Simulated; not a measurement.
# GaGeH2 (doublet): correlated methods under varied settings at a displaced geometry (v1)

Aim: run GaGeH2 (doublet) at one geometry under a spread of methods and options, and see what each costs and gives.

Computed with an electronic-structure code, Gaussian basis. Level: the settings change from run to run.

17 further runs of the same task are left out: 1 for a known fault of the program, 1 for a mislabelled method, 4 that didn't finish, 11 set aside as unsound or not needed.

## Step 1: What is computed

The geometry is a PBE0/def2-TZVP stationary point (not a proven minimum) with its atoms shifted at random (size 0.040 Å). No spin-orbit coupling is included. The filled d shell of Ge, Ga may be among the frozen orbitals whatever the setting's name suggests; the logs give the count.

4 atoms, charge 0, spin multiplicity 2.

Atoms are counted from 1 here; the program's logs count them from 0.

Bond lengths: Ge1–Ga2 2.351 Å, Ge1–H3 1.757 Å, Ga2–H4 1.594 Å. Angles: Ga2–Ge1–H3 58.2°, Ge1–Ga2–H4 163.3°.

## Step 2: HF/6-31G*

Input file in.yaml:

```yaml
crystal:
  periodic: [false, false, false]
  atoms:
    - {symbol: Ge, position_ang: [0.000462, 0.003977, 1.168845]}
    - {symbol: Ga, position_ang: [-0.000371, -0.031362, -1.181697]}
    - {symbol: H, position_ang: [0.047593, 1.483344, 0.221621]}
    - {symbol: H, position_ang: [-0.055184, 0.399462, -2.715254]}
basis:
  gaussian: {orbitals: "6-31G*"}
magnetization: {spin_polarized: false, initial_magnetization: 1}
hamiltonian: {xc: hf}
output: {forces: true, orbitals: {seedname: orbitals}}
```

On the command line:

```
$ dft run in.yaml --threads 1 --pin off --events-out ev --progress --plain --max-ram 2393MiB
```

Output:

```text
Functional definition: HF
  name "HF"
  cite "Fock, Z. Phys. 61, 126 (1930) doi:10.1007/BF01340294"
  parent pbe
  exchange = exact_x
  correlation = 0
685 factors; integrals over basis functions are off by at most 5.8e-4 eV
mean field evaluation 1: about -108822.0909 eV, gradient 8.0e0 eV
mean field evaluation 2: about -108822.1154 eV, gradient 8.0e0 eV
mean field evaluation 4: about -108822.5533 eV, gradient 2.2e0 eV
mean field evaluation 8: about -108822.5695 eV, gradient 1.4e-1 eV
mean field -108822.56981563 eV, -3999.1556781373 hartree, gradient 1.4e-5 eV, S^2 0.750000; 0 other end points of the search recorded, 0 dependent functions left out
the calculation of the forces begins
reference -108822.56981563 eV, -3999.1556781373 hartree; 33, 32 occupied and 41, 42 virtual orbitals, 685 factors
Total energy: -108822.56981563 eV, -3999.1556781373 hartree
Atom 0 at     0.000462     0.003977     1.168845 Å, force     0.033719     0.328857     0.007306 eV/Å
Atom 1 at    -0.000371    -0.031362    -1.181697 Å, force    -0.048849    -0.019512    -0.387936 eV/Å
Atom 2 at     0.047593     1.483344     0.221621 Å, force    -0.017181    -0.273820     0.257380 eV/Å
Atom 3 at    -0.055184     0.399462    -2.715254 Å, force     0.032312    -0.035525     0.123250 eV/Å
Dipole moment:     0.000567    -0.105117    -0.416480 e Å
```

It took 1.9 s on 1 thread of Intel Xeon Platinum 8488C, shared host.

## Step 3: HF/STO-3G

in.yaml: that of step 2 with these lines changed.

```diff
@@ -8,3 +8,3 @@
 basis:
-  gaussian: {orbitals: "6-31G*"}
+  gaussian: {orbitals: STO-3G}
 magnetization: {spin_polarized: false, initial_magnetization: 1}
```

Same command.

Output, cut to the lines that bear on the results:

```text
Functional definition: HF
  name "HF"
  cite "Fock, Z. Phys. 61, 126 (1930) doi:10.1007/BF01340294"
  parent pbe
[...]
375 factors; integrals over basis functions are off by at most 6.2e-5 eV
[...]
mean field -107588.37175251 eV, -3953.7997358870 hartree, gradient 3.3e-6 eV, S^2 0.750000; 2 other end points of the search recorded, 0 dependent functions left out
[...]
reference -107588.37175251 eV, -3953.7997358870 hartree; 33, 32 occupied and 5, 6 virtual orbitals, 375 factors
Total energy: -107588.37175251 eV, -3953.7997358870 hartree
Atom 0 at     0.000462     0.003977     1.168845 Å, force     0.024184     1.453996    -4.527120 eV/Å
Atom 1 at    -0.000371    -0.031362    -1.181697 Å, force     0.001465     0.614552     2.415912 eV/Å
Atom 2 at     0.047593     1.483344     0.221621 Å, force    -0.053460    -1.777961     0.570824 eV/Å
Atom 3 at    -0.055184     0.399462    -2.715254 Å, force     0.027811    -0.290587     1.540383 eV/Å
Dipole moment:    -0.025588     0.094575     0.229279 e Å
```

It took 1.8 s on 1 thread of Intel Xeon Platinum 8488C, shared host.

## Step 4: BCCD(T) on ROHF/def2-mTZVP

in.yaml: that of step 3 with these lines changed.

```diff
@@ -8,5 +8,4 @@
 basis:
-  gaussian: {orbitals: STO-3G}
+  gaussian: {orbitals: def2-mTZVP}
 magnetization: {spin_polarized: false, initial_magnetization: 1}
-hamiltonian: {xc: hf}
-output: {forces: true, orbitals: {seedname: orbitals}}
+correlation: {method: bccd_t, electrons: outside_noble_gas}
```

Launched as before.

Output, cut to the lines that bear on the results:

```text
Functional definition: HF
  name "HF"
  cite "Fock, Z. Phys. 61, 126 (1930) doi:10.1007/BF01340294"
  parent pbe
[...]
741 factors; integrals over basis functions are off by at most 5.7e-4 eV
[...]
mean field -108837.90134234 eV, -3999.7191013517 hartree, gradient 1.6e-6 eV, S^2 0.750000; 2 other end points of the search recorded, 0 dependent functions left out
[...]
determinant -108837.90134234 eV, -3999.7191013517 hartree, with singles and doubles -108842.20899338 eV, -3999.8774046078 hartree
determinant -108835.69170564 eV, -3999.6378987009 hartree, with singles and doubles -108840.35392278 eV, -3999.8092320204 hartree
determinant -108835.30592430 eV, -3999.6237214982 hartree, with singles and doubles -108839.57037662 eV, -3999.7804372302 hartree
28 core orbitals not correlated: weight in the atoms' cores, before any rotation towards them, 0.999 or more for the frozen orbitals, at most 0.001 for the correlated occupied ones
reference -108837.90134234 eV, -3999.7191013517 hartree; 5, 4 occupied and 45, 46 virtual orbitals, 741 factors
second order -3.44240167 eV of doubles, -0.03832602 eV of singles
cycle   1  -4.27273150 eV  change   -1.2e-1 eV  update   1.7e-2
[...]
cycle  10  -4.28029518 eV  change    1.6e-6 eV  update   6.7e-6
perturbative correction -0.19419761 eV, -0.0071366306 hartree
Total energy: -108842.37583513 eV, -3999.8835359288 hartree
```

Wall time 7 s (1 thread of Intel Xeon Platinum 8488C, shared host); peak memory 0.26 GiB.

From the report: correlation -4.4745 eV; largest double amplitude 0.08.

## Step 5: CCSD on ROHF/def2-SVP

in.yaml: that of step 4 with these lines changed.

```diff
@@ -8,4 +8,6 @@
 basis:
-  gaussian: {orbitals: def2-mTZVP}
+  gaussian: {orbitals: def2-SVP}
 magnetization: {spin_polarized: false, initial_magnetization: 1}
-correlation: {method: bccd_t, electrons: outside_noble_gas}
+hamiltonian: {pseudopotentials: {relativity: none}}
+correlation: {method: ccsd, electrons: outside_noble_gas}
+output: {forces: true}
```

The command is unchanged.

Output, cut to the lines that bear on the results:

```text
Functional definition: HF
  name "HF"
  cite "Fock, Z. Phys. 61, 126 (1930) doi:10.1007/BF01340294"
  parent pbe
[...]
741 factors; integrals over basis functions are off by at most 1.3e-3 eV
[...]
mean field -108824.15785669 eV, -3999.2140375699 hartree, gradient 1.7e-6 eV, S^2 0.750000; 2 other end points of the search recorded, 0 dependent functions left out
[...]
determinant -108824.15785669 eV, -3999.2140375699 hartree, with singles and doubles -108828.78554116 eV, -3999.3841018374 hartree
determinant -108821.96674870 eV, -3999.1335158363 hartree, with singles and doubles -108826.91150346 eV, -3999.3152322222 hartree
determinant -108821.55680700 eV, -3999.1184507569 hartree, with singles and doubles -108826.12148361 eV, -3999.2861995280 hartree
28 core orbitals not correlated: weight in the atoms' cores, before any rotation towards them, 0.998 or more for the frozen orbitals, at most 0.001 for the correlated occupied ones
reference -108824.15785669 eV, -3999.2140375699 hartree; 5, 4 occupied and 41, 42 virtual orbitals, 741 factors
second order -3.73141218 eV of doubles, -0.03929403 eV of singles
cycle   1  -4.60499192 eV  change   -7.5e-2 eV  update   1.3e-2
[...]
cycle  13  -4.60984092 eV  change    5.5e-8 eV  update   6.0e-7
[...]
Total energy: -108828.76769761 eV, -3999.3834460992 hartree
Atom 0 at     0.000462     0.003977     1.168845 Å, force     0.027630     0.374915     0.177699 eV/Å
Atom 1 at    -0.000371    -0.031362    -1.181697 Å, force    -0.026830     0.074883    -0.349245 eV/Å
Atom 2 at     0.047593     1.483344     0.221621 Å, force    -0.020700    -0.455081     0.142398 eV/Å
Atom 3 at    -0.055184     0.399462    -2.715254 Å, force     0.019900     0.005284     0.029149 eV/Å
Dipole moment:     0.001326    -0.094806    -0.297116 e Å
```

Wall time 8.5 s (1 thread of Intel Xeon Platinum 8488C, shared host).

From the report: correlation -4.6098 eV; T1 0.023; largest double amplitude 0.07.

## Step 6: All runs side by side

```csv
level,correlated,functions,energy (eV),time
HF/6-31G*,,74,-108822.5698,1.9 s
HF/STO-3G,,38,-107588.3718,1.8 s
BCCD(T) on ROHF/def2-mTZVP,outside noble gas,78,-108842.3758,7 s
CCSD on ROHF/def2-SVP,outside noble gas,74,-108828.7677,8.5 s
```

## Step 7: What came out

| quantity | value |
| --- | --- |
| runs | 4 |
| quickest | HF/STO-3G, 1.8 s |
| slowest | CCSD on ROHF/def2-SVP, 8.5 s |

**Reading.** Total energies in different bases, with other cores or another treatment of relativity can't be set against each other. CCSD on ROHF/def2-SVP took 5 times as long as HF/STO-3G; the jobs differ in more than the method.
